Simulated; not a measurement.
**CoGe (quartet): PBE, r2SCAN, PBE0, B3LYP, r2SCAN0, wB97M-V over vertical spin and charge gaps, def2-SVP**

Aim: run CoGe (quartet) with these functionals over vertical spin and charge gaps, and hold them against the top wave-function level at the same points.

Computed with an electronic-structure code, Gaussian basis. Level: def2-SVP, all electrons in the functionals.

The runs, in order: PBE, r2SCAN, PBE0, B3LYP, r2SCAN0, wB97M-V, at charge 0, quartet; charge 0, doublet; charge 0, sextet; charge 1, triplet; charge 1, quintet (not every functional at every point).

19 further runs of the same task are left out: 2 for a known fault of the program, 6 that didn't finish, 11 set aside as unsound or not needed. Runs told in other sessions of the task aren't counted.

## Step 1: The geometry

The geometry is a PBE0/def2-TZVP stationary point (not a proven minimum). No spin-orbit coupling is included. The filled d shell of Ge may be among the frozen orbitals whatever the setting's name suggests.

2 atoms, charge 0, spin multiplicity 4.

Atoms are counted from 1 here; the program's logs count them from 0.

Bond lengths: Co1–Ge2 2.312 Å.

No dispersion term is added; wB97M-V holds VV10 nonlocal correlation. B3LYP takes the VWN-RPA correlation.

The geometry shown and the zero of energy belong to the point charge 0, quartet. The yardstick, UCCSD(T), and other wave-function levels (R restricted, U unrestricted, valence and pair active spaces) come from earlier runs.

## Step 2: PBE, charge 0, quartet

File in.yaml:

```yaml
crystal:
  periodic: [false, false, false]
  atoms:
    - {symbol: Co, position_ang: [0.000000, 0.000000, 0.000000]}
    - {symbol: Ge, position_ang: [0.000000, 0.000000, 2.312000]}
basis:
  gaussian: {orbitals: def2-SVP}
magnetization: {spin_polarized: true, initial_magnetization: 3}
hamiltonian: {xc: {name: PBE}}
output: {orbitals: {seedname: orbitals}}
```

On the command line:

```
$ dft run in.yaml --threads 1 --pin off --events-out ev --progress --plain --max-ram 2393MiB
```

The program printed, shortened:

```text
Functional definition: PBE
  name "PBE"
  cite "Perdew, Burke & Ernzerhof, Phys. Rev. Lett. 77, 3865 (1996) doi:10.1103/PhysRevLett.77.3865"
  parent pbe
[...]
737 factors; their error is unknown
[...]
mean field -94116.01628296 eV, -3458.6998042717 hartree, gradient 1.8e-6 eV, S^2 3.916295; 12 other end points of the search recorded, 0 dependent functions left out
reference -94116.01631772 eV, -3458.6998055491 hartree; 31, 28 occupied and 32, 35 virtual orbitals, 737 factors
Total energy: -94116.01631772 eV, -3458.6998055491 hartree
```

It took 18 s on 1 thread of Intel Xeon 6975P-C, shared host.

From the report: ⟨S²⟩ of the determinant 3.916 (pure quartet: 3.75).

## Step 3: PBE, charge 0, doublet

in.yaml: that of step 2 with these lines changed.

```diff
@@ -7,3 +7,3 @@
   gaussian: {orbitals: def2-SVP}
-magnetization: {spin_polarized: true, initial_magnetization: 3}
+magnetization: {spin_polarized: true, initial_magnetization: 1}
 hamiltonian: {xc: {name: PBE}}
```

Same command.

The program printed, shortened:

```text
Functional definition: PBE
  name "PBE"
  cite "Perdew, Burke & Ernzerhof, Phys. Rev. Lett. 77, 3865 (1996) doi:10.1103/PhysRevLett.77.3865"
  parent pbe
[...]
737 factors; their error is unknown
[...]
mean field -94116.62807464 eV, -3458.7222872014 hartree, gradient 2.0e-5 eV, S^2 1.605346; 16 other end points of the search recorded, 0 dependent functions left out
reference -94116.62810671 eV, -3458.7222883798 hartree; 30, 29 occupied and 33, 34 virtual orbitals, 737 factors
Total energy: -94116.62810671 eV, -3458.7222883798 hartree
```

It took 16 s on 1 thread of Intel Xeon 6975P-C, shared host.

From the report: ⟨S²⟩ of the determinant 1.605 (pure doublet: 0.75). The determinant of PBE (⟨S²⟩ 1.61) is far from a pure spin state, so its energy mixes those of several spin states; that is harmless only where they are near-degenerate.

From charge 0, quartet: -14.1 kcal/mol.

## Step 4: PBE, charge 0, sextet

in.yaml: that of step 3 with these lines changed.

```diff
@@ -7,3 +7,3 @@
   gaussian: {orbitals: def2-SVP}
-magnetization: {spin_polarized: true, initial_magnetization: 1}
+magnetization: {spin_polarized: true, initial_magnetization: 5}
 hamiltonian: {xc: {name: PBE}}
```

The command is unchanged.

The program printed, shortened:

```text
Functional definition: PBE
  name "PBE"
  cite "Perdew, Burke & Ernzerhof, Phys. Rev. Lett. 77, 3865 (1996) doi:10.1103/PhysRevLett.77.3865"
  parent pbe
[...]
737 factors; their error is unknown
[...]
mean field -94115.20033239 eV, -3458.6698186412 hartree, gradient 6.1e-6 eV, S^2 8.757606; 8 other end points of the search recorded, 0 dependent functions left out
reference -94115.20037324 eV, -3458.6698201424 hartree; 32, 27 occupied and 31, 36 virtual orbitals, 737 factors
Total energy: -94115.20037324 eV, -3458.6698201424 hartree
```

Wall time 16 s (1 thread of Intel Xeon 6975P-C, shared host).

From the report: ⟨S²⟩ of the determinant 8.758 (pure sextet: 8.75).

From charge 0, quartet: +18.8 kcal/mol.

## Step 5: PBE, charge 1, triplet

in.yaml: that of step 4 with these lines changed.

```diff
@@ -7,3 +7,4 @@
   gaussian: {orbitals: def2-SVP}
-magnetization: {spin_polarized: true, initial_magnetization: 5}
+total_charge: 1
+magnetization: {spin_polarized: true, initial_magnetization: 2}
 hamiltonian: {xc: {name: PBE}}
```

Same command.

The program printed, shortened:

```text
Functional definition: PBE
  name "PBE"
  cite "Perdew, Burke & Ernzerhof, Phys. Rev. Lett. 77, 3865 (1996) doi:10.1103/PhysRevLett.77.3865"
  parent pbe
[...]
737 factors; their error is unknown
[...]
mean field -94109.67174384 eV, -3458.4666467595 hartree, gradient 3.0e-5 eV, S^2 2.229296; 12 other end points of the search recorded, 0 dependent functions left out
reference -94109.67178246 eV, -3458.4666481788 hartree; 30, 28 occupied and 33, 35 virtual orbitals, 737 factors
Total energy: -94109.67178246 eV, -3458.4666481788 hartree
```

Wall time 9 s (1 thread of Intel Xeon 6975P-C, shared host).

From the report: ⟨S²⟩ of the determinant 2.229 (pure triplet: 2.00).

From charge 0, quartet: +146.3 kcal/mol.

## Step 6: PBE, charge 1, quintet

in.yaml: that of step 5 with these lines changed.

```diff
@@ -8,3 +8,3 @@
 total_charge: 1
-magnetization: {spin_polarized: true, initial_magnetization: 2}
+magnetization: {spin_polarized: true, initial_magnetization: 4}
 hamiltonian: {xc: {name: PBE}}
```

The command is unchanged.

The program printed, shortened:

```text
Functional definition: PBE
  name "PBE"
  cite "Perdew, Burke & Ernzerhof, Phys. Rev. Lett. 77, 3865 (1996) doi:10.1103/PhysRevLett.77.3865"
  parent pbe
[...]
737 factors; their error is unknown
[...]
mean field -94108.53126561 eV, -3458.4247349575 hartree, gradient 7.9e-6 eV, S^2 6.010403; 15 other end points of the search recorded, 0 dependent functions left out
reference -94108.53130460 eV, -3458.4247363903 hartree; 31, 27 occupied and 32, 36 virtual orbitals, 737 factors
Total energy: -94108.53130460 eV, -3458.4247363903 hartree
```

It took 25 s on 1 thread of Intel Xeon 6975P-C, shared host.

From the report: ⟨S²⟩ of the determinant 6.010 (pure quintet: 6.00).

From charge 0, quartet: +172.6 kcal/mol.

## Step 7: r2SCAN, charge 0, quartet

File in.yaml:

```yaml
crystal:
  periodic: [false, false, false]
  atoms:
    - {symbol: Co, position_ang: [0.000000, 0.000000, 0.000000]}
    - {symbol: Ge, position_ang: [0.000000, 0.000000, 2.312000]}
basis:
  gaussian: {orbitals: def2-SVP}
magnetization: {spin_polarized: true, initial_magnetization: 3}
hamiltonian: {xc: {name: r2SCAN}}
```

Launched as before.

The program printed, shortened:

```text
Functional definition: r2SCAN
  name "r2SCAN"
  cite "Furness, Kaplan, Ning, Perdew & Sun, J. Phys. Chem. Lett. 11, 8208 (2020) doi:10.1021/acs.jpclett.0c02405"
  cite "Furness, Kaplan, Ning, Perdew & Sun, J. Phys. Chem. Lett. 11, 9248 (2020) doi:10.1021/acs.jpclett.0c03077"
  parent r2scan
[...]
737 factors; their error is unknown
[...]
mean field -94130.36534073 eV, -3459.2271224184 hartree, gradient 7.7e-6 eV, S^2 4.116941; 7 other end points of the search recorded, 0 dependent functions left out
reference -94130.36535904 eV, -3459.2271230917 hartree; 31, 28 occupied and 32, 35 virtual orbitals, 737 factors
Total energy: -94130.36535904 eV, -3459.2271230917 hartree
```

Wall time 26 s (1 thread of Intel Xeon 6975P-C, shared host).

From the report: ⟨S²⟩ of the determinant 4.117 (pure quartet: 3.75).

## Step 8: r2SCAN, charge 0, doublet

in.yaml: that of step 7 with these lines changed.

```diff
@@ -7,3 +7,3 @@
   gaussian: {orbitals: def2-SVP}
-magnetization: {spin_polarized: true, initial_magnetization: 3}
+magnetization: {spin_polarized: true, initial_magnetization: 1}
 hamiltonian: {xc: {name: r2SCAN}}
```

Same command.

The program printed, shortened:

```text
Functional definition: r2SCAN
  name "r2SCAN"
  cite "Furness, Kaplan, Ning, Perdew & Sun, J. Phys. Chem. Lett. 11, 8208 (2020) doi:10.1021/acs.jpclett.0c02405"
  cite "Furness, Kaplan, Ning, Perdew & Sun, J. Phys. Chem. Lett. 11, 9248 (2020) doi:10.1021/acs.jpclett.0c03077"
  parent r2scan
[...]
737 factors; their error is unknown
[...]
mean field -94130.81041480 eV, -3459.2434785888 hartree, gradient 6.0e-6 eV, S^2 2.022871; 17 other end points of the search recorded, 0 dependent functions left out
reference -94130.81043428 eV, -3459.2434793048 hartree; 30, 29 occupied and 33, 34 virtual orbitals, 737 factors
Total energy: -94130.81043428 eV, -3459.2434793048 hartree
```

It took 36 s on 1 thread of Intel Xeon 6975P-C, shared host.

From the report: ⟨S²⟩ of the determinant 2.023 (pure doublet: 0.75). The determinant of r2SCAN (⟨S²⟩ 2.02) is far from a pure spin state, so its energy mixes those of several spin states; that is harmless only where they are near-degenerate.

From charge 0, quartet: -10.3 kcal/mol.

## Step 9: r2SCAN, charge 0, sextet

in.yaml: that of step 8 with these lines changed.

```diff
@@ -7,3 +7,3 @@
   gaussian: {orbitals: def2-SVP}
-magnetization: {spin_polarized: true, initial_magnetization: 1}
+magnetization: {spin_polarized: true, initial_magnetization: 5}
 hamiltonian: {xc: {name: r2SCAN}}
```

Launched as before.

The program printed, shortened:

```text
Functional definition: r2SCAN
  name "r2SCAN"
  cite "Furness, Kaplan, Ning, Perdew & Sun, J. Phys. Chem. Lett. 11, 8208 (2020) doi:10.1021/acs.jpclett.0c02405"
  cite "Furness, Kaplan, Ning, Perdew & Sun, J. Phys. Chem. Lett. 11, 9248 (2020) doi:10.1021/acs.jpclett.0c03077"
  parent r2scan
[...]
737 factors; their error is unknown
[...]
mean field -94129.84001672 eV, -3459.2078171174 hartree, gradient 6.2e-6 eV, S^2 8.777725; 12 other end points of the search recorded, 0 dependent functions left out
reference -94129.84003354 eV, -3459.2078177356 hartree; 32, 27 occupied and 31, 36 virtual orbitals, 737 factors
Total energy: -94129.84003354 eV, -3459.2078177356 hartree
```

Run time: 44 s. Hardware: 1 thread of Intel Xeon 6975P-C, shared host.

From the report: ⟨S²⟩ of the determinant 8.778 (pure sextet: 8.75).

From charge 0, quartet: +12.1 kcal/mol.

## Step 10: r2SCAN, charge 1, triplet

in.yaml: that of step 9 with these lines changed.

```diff
@@ -7,3 +7,4 @@
   gaussian: {orbitals: def2-SVP}
-magnetization: {spin_polarized: true, initial_magnetization: 5}
+total_charge: 1
+magnetization: {spin_polarized: true, initial_magnetization: 2}
 hamiltonian: {xc: {name: r2SCAN}}
```

Same command.

The program printed, shortened:

```text
Functional definition: r2SCAN
  name "r2SCAN"
  cite "Furness, Kaplan, Ning, Perdew & Sun, J. Phys. Chem. Lett. 11, 8208 (2020) doi:10.1021/acs.jpclett.0c02405"
  cite "Furness, Kaplan, Ning, Perdew & Sun, J. Phys. Chem. Lett. 11, 9248 (2020) doi:10.1021/acs.jpclett.0c03077"
  parent r2scan
[...]
737 factors; their error is unknown
[...]
mean field -94123.78738015 eV, -3458.9853868261 hartree, gradient 3.5e-6 eV, S^2 2.247438; 10 other end points of the search recorded, 0 dependent functions left out
reference -94123.78739305 eV, -3458.9853873002 hartree; 30, 28 occupied and 33, 35 virtual orbitals, 737 factors
Total energy: -94123.78739305 eV, -3458.9853873002 hartree
```

It took 26 s on 1 thread of Intel Xeon 6975P-C, shared host.

From the report: ⟨S²⟩ of the determinant 2.247 (pure triplet: 2.00).

From charge 0, quartet: +151.7 kcal/mol.

## Step 11: r2SCAN, charge 1, quintet

in.yaml: that of step 10 with these lines changed.

```diff
@@ -8,3 +8,3 @@
 total_charge: 1
-magnetization: {spin_polarized: true, initial_magnetization: 2}
+magnetization: {spin_polarized: true, initial_magnetization: 4}
 hamiltonian: {xc: {name: r2SCAN}}
```

Launched as before.

The program printed, shortened:

```text
Functional definition: r2SCAN
  name "r2SCAN"
  cite "Furness, Kaplan, Ning, Perdew & Sun, J. Phys. Chem. Lett. 11, 8208 (2020) doi:10.1021/acs.jpclett.0c02405"
  cite "Furness, Kaplan, Ning, Perdew & Sun, J. Phys. Chem. Lett. 11, 9248 (2020) doi:10.1021/acs.jpclett.0c03077"
  parent r2scan
[...]
737 factors; their error is unknown
[...]
mean field -94123.02859050 eV, -3458.9575018208 hartree, gradient 5.2e-6 eV, S^2 6.018564; 18 other end points of the search recorded, 0 dependent functions left out
reference -94123.02860705 eV, -3458.9575024287 hartree; 31, 27 occupied and 32, 36 virtual orbitals, 737 factors
Total energy: -94123.02860705 eV, -3458.9575024287 hartree
```

Run time: 78 s. Hardware: 1 thread of Intel Xeon 6975P-C, shared host.

From the report: ⟨S²⟩ of the determinant 6.019 (pure quintet: 6.00).

From charge 0, quartet: +169.2 kcal/mol.

## Step 12: PBE0, charge 0, quartet

File in.yaml:

```yaml
crystal:
  periodic: [false, false, false]
  atoms:
    - {symbol: Co, position_ang: [0.000000, 0.000000, 0.000000]}
    - {symbol: Ge, position_ang: [0.000000, 0.000000, 2.312000]}
basis:
  gaussian: {orbitals: def2-SVP}
magnetization: {spin_polarized: true, initial_magnetization: 3}
hamiltonian: {xc: {name: PBE0}}
output: {orbitals: {seedname: orbitals}}
```

The command is unchanged.

The program printed, shortened:

```text
Functional definition: PBE0
  name "PBE0"
  cite "Adamo & Barone, J. Chem. Phys. 110, 6158 (1999) doi:10.1063/1.478522"
  cite "Perdew, Burke & Ernzerhof, Phys. Rev. Lett. 77, 3865 (1996) doi:10.1103/PhysRevLett.77.3865"
  parent pbe
[...]
648 factors; integrals over basis functions are off by at most 6.7e-4 eV
[...]
mean field -94117.28263799 eV, -3458.7463419607 hartree, gradient 8.0e-6 eV, S^2 4.128358; 10 other end points of the search recorded, 0 dependent functions left out
reference -94117.28266380 eV, -3458.7463429090 hartree; 31, 28 occupied and 32, 35 virtual orbitals, 648 factors
Total energy: -94117.28266380 eV, -3458.7463429090 hartree
```

Wall time 18 s (1 thread of Intel Xeon 6975P-C, shared host).

From the report: ⟨S²⟩ of the determinant 4.128 (pure quartet: 3.75).

## Step 13: PBE0, charge 0, doublet

in.yaml: that of step 12 with these lines changed.

```diff
@@ -7,3 +7,3 @@
   gaussian: {orbitals: def2-SVP}
-magnetization: {spin_polarized: true, initial_magnetization: 3}
+magnetization: {spin_polarized: true, initial_magnetization: 1}
 hamiltonian: {xc: {name: PBE0}}
```

Launched as before.

The program printed, shortened:

```text
Functional definition: PBE0
  name "PBE0"
  cite "Adamo & Barone, J. Chem. Phys. 110, 6158 (1999) doi:10.1063/1.478522"
  cite "Perdew, Burke & Ernzerhof, Phys. Rev. Lett. 77, 3865 (1996) doi:10.1103/PhysRevLett.77.3865"
  parent pbe
[...]
648 factors; integrals over basis functions are off by at most 6.7e-4 eV
[...]
mean field -94117.73336378 eV, -3458.7629058280 hartree, gradient 3.3e-6 eV, S^2 2.240866; 13 other end points of the search recorded, 0 dependent functions left out
reference -94117.73338867 eV, -3458.7629067425 hartree; 30, 29 occupied and 33, 34 virtual orbitals, 648 factors
Total energy: -94117.73338867 eV, -3458.7629067425 hartree
```

Wall time 22 s (1 thread of Intel Xeon 6975P-C, shared host).

From the report: ⟨S²⟩ of the determinant 2.241 (pure doublet: 0.75). The determinant of PBE0 (⟨S²⟩ 2.24) is far from a pure spin state, so its energy mixes those of several spin states; that is harmless only where they are near-degenerate.

From charge 0, quartet: -10.4 kcal/mol.

(Part 1 of 3 ends here.)
